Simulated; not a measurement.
# Ti4O5: debugging inputs

Aim, for Ti4O5: alter the input in ways that users do by mistake, and trace each outcome to its cause.

Method: DFT PBE, scalar-relativistic, plane waves, PAW for the base; runs at other levels say so in their headings and inputs.

2 further runs of the same task are left out: 2 that didn't finish.

### Step 1. The starting structure

The structure is tetragonal, space group I4/m (No. 87). The conventional cell has a = 6.612 Å, b = 6.612 Å, c = 4.151 Å, α = 90.00°, β = 90.00°, γ = 90.00°. Ti (site symmetry m) has 6 O at 2.01 to 2.14 Å as nearest neighbours. O (site symmetry m) has 5 Ti at 2.08 to 2.14 Å as nearest neighbours. O (site symmetry 4/m) has 4 Ti at 2.01 Å as nearest neighbours.

As a file:

```
CELL_PARAMETERS angstrom
-3.30617 3.30617 2.07529
3.30617 -3.30617 2.07529
3.30617 3.30617 -2.07529
ATOMIC_POSITIONS crystal
Ti 0.60870 0.21655 0.82525
Ti 0.21655 0.39130 0.60785
Ti 0.78345 0.60870 0.39215
Ti 0.39130 0.78345 0.17475
O 0.90887 0.31075 0.21962
O 0.31075 0.09113 0.40188
O 0.68925 0.90887 0.59812
O 0.09113 0.68925 0.78038
O 0.50000 0.50000 0.00000
```

Source of the structure: the Materials Project (structure only). It is taken as it stands there.

### Step 2. The base run, which the others are set against

File input.yaml:

```yaml
crystal:
  lattice:
    - [-3.3061679222, 3.3061679222, 2.0752854791]
    - [3.3061679222, -3.3061679222, 2.0752854791]
    - [3.3061679222, 3.3061679222, -2.0752854791]
  atoms:
    - { symbol: Ti, position: [0.60869752, 0.21654752, 0.82524503] }
    - { symbol: Ti, position: [0.21654752, 0.39130248, 0.60785] }
    - { symbol: Ti, position: [0.78345248, 0.60869752, 0.39215] }
    - { symbol: Ti, position: [0.39130248, 0.78345248, 0.17475497] }
    - { symbol: O, position: [0.90887014, 0.31074964, 0.21961978] }
    - { symbol: O, position: [0.31074964, 0.09112985, 0.40187949] }
    - { symbol: O, position: [0.68925036, 0.90887014, 0.59812051] }
    - { symbol: O, position: [0.09112985, 0.68925036, 0.78038022] }
    - { symbol: O, position: [0.5, 0.5, 0.0] }
basis:
  ecutwfc: 420
kpoints:
  mp_grid: { grid: [10, 10, 10] }
hamiltonian:
  xc: pbe
scf:
  occupations: { method: gaussian, width: 0.1 }
output:
  forces: true
  stress: true
  eigenvalues: true
  populations: true
  write_density: true
  write_potential: true
  elf: true
  volumetric_format: npy
```


The trials below also drop the population analysis, and some take a cap on SCF cycles, a coarser mesh or a wider smearing so that they end quickly.

### Step 3. Trial 1: the input is changed

File input.yaml:

```yaml
crystal:
  lattice:
    - [-3.3061679222, 3.3061679222, 2.0752854791]
    - [3.3061679222, -3.3061679222, 2.0752854791]
    - [3.3061679222, 3.3061679222, -2.0752854791]
  atoms:
    - { symbol: Ti, position: [0.6086975175, 0.2165475175, 0.825245035] }
    - { symbol: Ti, position: [0.2165475175, 0.3913024825, 0.60785] }
    - { symbol: Ti, position: [0.7834524825, 0.6086975175, 0.39215] }
    - { symbol: Ti, position: [0.3913024825, 0.7834524825, 0.174754965] }
    - { symbol: O, position: [0.908870145, 0.3107496375, 0.2196197825] }
    - { symbol: O, position: [0.3107496375, 0.091129855, 0.4018794925] }
    - { symbol: O, position: [0.6892503625, 0.908870145, 0.5981205075] }
    - { symbol: O, position: [0.091129855, 0.6892503625, 0.7803802175] }
    - { symbol: O, position: [0.5, 0.5, 0.0] }
basis:
  ecutwfc: 420
kpoints:
  mp_grid: { grid: [10, 10, 10] }
hamiltonian:
  xc: pbe
scf:
  occupations: { method: fixed }
output:
  forces: true
  stress: true
  eigenvalues: true
```

Command:

```bash
dft run input.yaml --threads 2 --pin off --max-ram 5120MiB --backend cpu --events-out ev --progress --plain --runs-dir out
```

The log of the run, shortened:

```text
Warning: RAYON_NUM_THREADS=2 ignored (pool sized by the plan → 2); use --threads N
[...]
Pseudopotentials: kind: paw
Pseudopotential: Ti, paw, valence charge 12, recommended cutoff 420 eV (normal), Ti.paw
Pseudopotential: O, paw, valence charge 6, recommended cutoff 420 eV (normal), O.paw
Functional definition: PBE
[...]
Crystal: 9 atoms, lattice volume = 90.738 Å³
Basis set: ecut = 420 eV, 1759 PW (Γ), exchange–correlation on 72×72×72 points (8 copies of the dense FFT grid, shifted against one another)
Bands: 48, of which v1, the nominal top of the filled ones, is band 39 counted from 1 (38 counted from 0)
Symmetry: 8 space group operations
Space group: I4/m (ITA 87), of the structure as read, at distance tolerance 4.5e-5 Å
k-points: 144 of 1000
[...]
SCF iter   1: F=—  HF=-12847.514920 eV  |F-HF|=—  |Δ(HF+E_count)|=         —  Δρ=1.08e-2  dr2=4.41e-2  ethr=1.77e-3  ⟨swp⟩=4.0  Hψ=23534  notcnv=0  defer=638
[...]
SCF iter   8: F=-12847.508094 eV  HF=-12847.508094 eV  |F-HF|=1.34e-8  |Δ(HF+E_count)|=   6.14e-8  Δρ=6.84e-6  dr2=6.16e-8  ethr=1.28e-10  ⟨swp⟩=14.4  Hψ=32569  notcnv=0
[...]
SCF converged after 8 iterations
Free energy (F): -12847.508094 eV
[...]
E sigma→0 (E₀):  -12847.508094 eV
Fermi energy:    15.796709 eV
[...]
--- Forces (eV/Å), atoms counted from 1 ---
  atom   1  Ti     0.09860736    -0.02410135     0.00000000
  atom   2  Ti     0.02410135     0.09860736     0.00000000
  atom   3  Ti    -0.02410135    -0.09860736     0.00000000
  atom   4  Ti    -0.09860736     0.02410135     0.00000000
  atom   5  O      0.15135886     0.21947464     0.00000000
  atom   6  O     -0.21947464     0.15135886    -0.00000000
  atom   7  O      0.21947464    -0.15135886     0.00000000
  atom   8  O     -0.15135886    -0.21947464     0.00000000
[...]
--- Stress (GPa, compression-positive) ---
        1.544308       0.000001       0.000000
       -0.000001       1.544308       0.000000
        0.000000       0.000000       7.192714
  P = ⅓ Tr σ = 3.4271 GPa (34.271 kbar)
--- Band table (eV; the first three rows and the last of 144) ---
[...]
```

Wall time 79 s (2 threads of Intel Xeon at 2.50GHz (Skylake/Cascade Lake), shared host); peak memory 0.7 GiB.

**Diagnosis.** The run finishes without an error. The fault is fixed occupations on a metal. Bands cross the Fermi level, so no fixed count of filled bands holds at every k-point. It gives an energy at zero smearing 30.6 meV per atom above the sound run's, a pressure of 3.4 GPa against 2.6 and a largest force of 0.27 eV/Å against 0.12. Remedy: a smearing.

### Step 4. Trial 2

File input.yaml:

```yaml
crystal:
  lattice:
    - [-3.3061679222, 3.3061679222, 2.0752854791]
    - [3.3061679222, -3.3061679222, 2.0752854791]
    - [3.3061679222, 3.3061679222, -2.0752854791]
  atoms:
    - { symbol: Ti, position: [0.6086975175, 0.2165475175, 0.825245035] }
    - { symbol: Ti, position: [0.2165475175, 0.3913024825, 0.60785] }
    - { symbol: Ti, position: [0.7834524825, 0.6086975175, 0.39215] }
    - { symbol: Ti, position: [0.3913024825, 0.7834524825, 0.174754965] }
    - { symbol: O, position: [0.908870145, 0.3107496375, 0.2196197825] }
    - { symbol: O, position: [0.3107496375, 0.091129855, 0.4018794925] }
    - { symbol: O, position: [0.6892503625, 0.908870145, 0.5981205075] }
    - { symbol: O, position: [0.091129855, 0.6892503625, 0.7803802175] }
    - { symbol: O, position: [0.5, 0.5, 0.0] }
basis:
  ecutwfc: 420
kpoints:
  mp_grid: { grid: [10, 10, 10] }
hamiltonian:
  xc: pbe
  hubbard: { sites: [{ species: O, l: d, u_eff: 4.0 }] }
scf:
  occupations: { method: gaussian, width: 0.1 }
output:
  forces: true
  stress: true
  eigenvalues: true
```

Command:

```bash
dft run input.yaml --threads 2 --pin off --max-ram 5120MiB --backend cpu --events-out ev --progress --plain --runs-dir out
```

The log of the run:

```text
Error: inconsistent input (hamiltonian.hubbard.sites[].l, hamiltonian.hubbard.sites[].shell): the file of O doesn't list 3d, and it can't be added: PBE doesn't bind the shell 3d of the free atom, whose level lies at +0.76 eV. Type an atom or ion with it (hamiltonian.pseudopotentials.projection_atoms), take another file or name another shell
```

Run time: 0.34 s. Hardware: 2 threads of Intel Xeon at 2.50GHz (Skylake/Cascade Lake), shared host; peak memory 0.087 GiB.

Cause: The input was turned down. The fault is a Hubbard U on a shell that the atom lacks. The term needs an orbital to project on. The cure is the entry removed.

### Step 5. Trial 3: an altered input

File input.yaml:

```yaml
crystal:
  lattice:
    - [-3.3061679222, 3.3061679222, 2.0752854791]
    - [3.3061679222, -3.3061679222, 2.0752854791]
    - [3.3061679222, 3.3061679222, -2.0752854791]
  atoms:
    - { symbol: Ti, position: [0.6086975175, 0.2165475175, 0.825245035] }
    - { symbol: Ti, position: [0.2165475175, 0.3913024825, 0.60785] }
    - { symbol: Ti, position: [0.7834524825, 0.6086975175, 0.39215] }
    - { symbol: Ti, position: [0.3913024825, 0.7834524825, 0.174754965] }
    - { symbol: O, position: [0.908870145, 0.3107496375, 0.2196197825] }
    - { symbol: O, position: [0.3107496375, 0.091129855, 0.4018794925] }
    - { symbol: O, position: [0.6892503625, 0.908870145, 0.5981205075] }
    - { symbol: O, position: [0.091129855, 0.6892503625, 0.7803802175] }
    - { symbol: O, position: [0.5, 0.5, 0.0] }
basis:
  ecutwfc: 420
kpoints:
  mp_grid: { grid: [10, 10, 10] }
hamiltonian:
  xc: pbe
scf:
  occupations: { method: gaussian, width: 0.1 }
  n_extra_bands: 0
output:
  forces: true
  stress: true
  eigenvalues: true
```

Command:

```bash
dft run input.yaml --threads 2 --pin off --max-ram 5120MiB --backend cpu --events-out ev --progress --plain --runs-dir out
```

The log of the run:

```text
Error: inconsistent input (scf.n_extra_bands, scf.occupations.method): n_bands = 39 leaves no empty band above the 39 bands per channel that the deck's 78 electrons occupy, and the occupations search for the Fermi level (a smearing at a finite width, or tetrahedra): a level found among occupied bands alone can fill a metal as an insulator; raise scf.n_extra_bands until at least 40 bands are solved (omitted, it auto-derives to 48) (see scf.n_extra_bands in the input reference)
```

Wall time 0.41 s (2 threads of Intel Xeon at 2.50GHz (Skylake/Cascade Lake), shared host); peak memory 0.084 GiB.

**Diagnosis.** The input was turned down. The fault is no empty bands beside a smearing. A smearing spreads electrons over states above the Fermi level, and these must be among the bands solved. Remedy: more bands, as the default count gives.

[end of part 1 of 2]
